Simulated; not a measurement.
# Molecular dynamics of Mg3Ti6O16, charge -2

The input (input.yaml):

```yaml
crystal:
  lattice:
    - [6.074187, 0.0, 0.0]
    - [-3.037094, 5.260401, 0.0]
    - [0.0, 0.0, 9.69842]
  atoms:
    - { symbol: Mg, position: [0.3333333, 0.6666667, 0.522841] }
    - { symbol: Mg, position: [0.6666667, 0.3333333, 0.022841] }
    - { symbol: Mg, position: [0.6666667, 0.3333333, 0.418025] }
    - { symbol: Ti, position: [0.836941, 0.163059, 0.744181] }
    - { symbol: Ti, position: [0.163059, 0.326118, 0.244181] }
    - { symbol: Ti, position: [0.326118, 0.163059, 0.744181] }
    - { symbol: Ti, position: [0.673882, 0.836941, 0.244181] }
    - { symbol: Ti, position: [0.163059, 0.836941, 0.244181] }
    - { symbol: Ti, position: [0.836941, 0.673882, 0.744181] }
    - { symbol: O, position: [0.163817, 0.327634, 0.646376] }
    - { symbol: O, position: [0.836183, 0.163817, 0.146376] }
    - { symbol: O, position: [0.327634, 0.163817, 0.146376] }
    - { symbol: O, position: [0.672366, 0.836183, 0.646376] }
    - { symbol: O, position: [0.163817, 0.836183, 0.646376] }
    - { symbol: O, position: [0.836183, 0.672366, 0.146376] }
    - { symbol: O, position: [0.481128, 0.962256, 0.366212] }
    - { symbol: O, position: [0.518872, 0.481128, 0.866212] }
    - { symbol: O, position: [0.962256, 0.481128, 0.866212] }
    - { symbol: O, position: [0.037744, 0.518872, 0.366212] }
    - { symbol: O, position: [0.0, 0.0, 0.85098] }
    - { symbol: O, position: [0.0, 0.0, 0.35098] }
    - { symbol: O, position: [0.6666667, 0.3333333, 0.631349] }
    - { symbol: O, position: [0.481128, 0.518872, 0.366212] }
    - { symbol: O, position: [0.518872, 0.037744, 0.866212] }
    - { symbol: O, position: [0.3333333, 0.6666667, 0.131349] }
total_charge: -2
basis:
  ecutwfc: 420.0
kpoints:
  mp_grid: { grid: [2, 2, 1] }
hamiltonian:
  xc: pbesol
scf:
  occupations: { method: fermi_dirac, width: 0.05 }
  lower_state_search: "off"
md:
  timestep: 1
  n_steps: 170
  ensemble: nve
  temperature: 1800.0
  initial_velocities: maxwell_boltzmann
  seed: 693181
```

Run as:

```bash
$ dft run input.yaml --threads 2 --pin off --max-ram 5120MiB --backend cpu --events-out ev --progress --plain --runs-dir out
```

It starts from an unrelaxed structure (largest force component 2.68 eV/Å).

Output, in part (step lines):

```
md step     0: t =     0.00 fs  T =  1800.0 K  F+E_penalty+E_count = -29567.84648707 eV  E_kin = 5.584032 eV  conserved = -29562.26245512 eV  (16 SCF iters)
md step     1: t =     1.00 fs  T =  1771.9 K  F+E_penalty+E_count = -29567.75896681 eV  E_kin = 5.496878 eV  conserved = -29562.26208919 eV  (13 SCF iters)
md step     2: t =     2.00 fs  T =  1738.4 K  F+E_penalty+E_count = -29567.65485308 eV  E_kin = 5.393048 eV  conserved = -29562.26180488 eV  (13 SCF iters)
md step     3: t =     3.00 fs  T =  1700.9 K  F+E_penalty+E_count = -29567.53819135 eV  E_kin = 5.276614 eV  conserved = -29562.26157771 eV  (14 SCF iters)
md step     4: t =     4.00 fs  T =  1660.4 K  F+E_penalty+E_count = -29567.41229739 eV  E_kin = 5.150901 eV  conserved = -29562.26139646 eV  (14 SCF iters)
md step     5: t =     5.00 fs  T =  1617.7 K  F+E_penalty+E_count = -29567.27990048 eV  E_kin = 5.018645 eV  conserved = -29562.26125573 eV  (7 SCF iters)
md step     6: t =     6.00 fs  T =  1573.7 K  F+E_penalty+E_count = -29567.14321186 eV  E_kin = 4.882059 eV  conserved = -29562.26115265 eV  (5 SCF iters)
md step     7: t =     7.00 fs  T =  1528.9 K  F+E_penalty+E_count = -29567.00396213 eV  E_kin = 4.742878 eV  conserved = -29562.26108370 eV  (5 SCF iters)
[... lines left out ...]
md step   170: t =   170.00 fs  T =  1230.8 K  F+E_penalty+E_count = -29566.08047144 eV  E_kin = 3.818263 eV  conserved = -29562.26220811 eV  (11 SCF iters)
```

The steps, from the saved trajectory:

| time (fs) | T (K) | potential energy less start (eV) | conserved less start (meV/atom) |
| --- | --- | --- | --- |
| 0 | 1800 | 0.000 | 0.00 |
| 5 | 1618 | 0.567 | 0.05 |
| 10 | 1393 | 1.265 | 0.06 |
| 15 | 1168 | 1.963 | 0.05 |
| 20 | 971 | 2.574 | 0.08 |
| 25 | 945 | 2.655 | 0.13 |
| 30 | 1182 | 1.918 | -0.01 |
| 35 | 1364 | 1.352 | -0.06 |
| 40 | 1308 | 1.527 | 0.01 |
| 45 | 1160 | 1.986 | 0.05 |
| 50 | 1032 | 2.383 | 0.06 |
| 55 | 963 | 2.597 | 0.06 |
| 60 | 945 | 2.652 | 0.04 |
| 65 | 922 | 2.723 | 0.03 |
| 70 | 896 | 2.806 | 0.07 |
| 75 | 981 | 2.541 | 0.07 |
| 80 | 1172 | 1.947 | -0.03 |
| 85 | 1232 | 1.761 | -0.02 |
| 90 | 1183 | 1.915 | 0.04 |
| 95 | 1170 | 1.955 | 0.03 |
| 100 | 1190 | 1.894 | 0.05 |
| 105 | 1262 | 1.669 | 0.04 |
| 110 | 1324 | 1.478 | -0.01 |
| 115 | 1237 | 1.746 | -0.02 |
| 120 | 1030 | 2.390 | 0.10 |
| 125 | 1017 | 2.431 | 0.12 |
| 130 | 1274 | 1.632 | 0.00 |
| 135 | 1446 | 1.096 | -0.08 |
| 140 | 1303 | 1.542 | 0.01 |
| 145 | 1105 | 2.158 | 0.12 |
| 150 | 1145 | 2.033 | 0.07 |
| 155 | 1286 | 1.593 | -0.04 |
| 160 | 1248 | 1.712 | -0.01 |
| 165 | 1146 | 2.033 | 0.11 |
| 170 | 1231 | 1.766 | 0.01 |

All steps were run. The conserved energy stayed within 0.14 meV per atom of its start (net change 0.0099 meV per atom), so the integration is sound. A run of 0.17 ps of so small a system gives no equilibrium averages. Limits of this set-up: coarse k mesh, no spin, though dangling bonds at a vacancy may carry it, a small cell, in which the defect meets its images, a typed lattice constant that wasn't relaxed here, charged cell in a uniform background, uncorrected.

Mean squared displacements from the first frame to the last, about the centre of mass: Mg 0.06 Å², Ti 0.13 Å², O 0.14 Å².

Last frame:

```xyz
25
Lattice="6.0742 0.0000 0.0000 -3.0371 5.2604 0.0000 0.0000 0.0000 9.6984" Properties=species:S:1:pos:R:3
Mg -0.023 3.415 5.326
Mg 3.133 1.661 0.216
Mg 2.980 2.017 4.179
Ti 4.452 0.480 7.605
Ti -0.035 2.002 2.033
Ti 1.258 0.851 7.305
Ti 1.464 4.446 2.366
Ti -1.655 4.583 2.194
Ti 3.294 3.300 7.330
O 0.068 1.460 6.104
O 4.719 1.121 1.249
O 1.351 1.166 1.364
O 1.739 4.097 6.296
O -1.607 4.212 6.295
O 3.064 3.670 1.166
O 0.054 5.538 3.247
O 1.863 2.261 8.153
O 4.533 2.191 8.219
O -1.315 3.078 3.632
O 0.007 -0.246 8.375
O 0.018 0.265 3.228
O 3.099 1.414 6.201
O 1.353 3.211 3.554
O 3.354 -0.102 8.709
O -0.064 3.725 1.391
```

Time of the run: 8.6 min on 2 threads of AMD EPYC 7R13 Processor (Zen 3), on a shared host, peak memory 0.99 GiB.
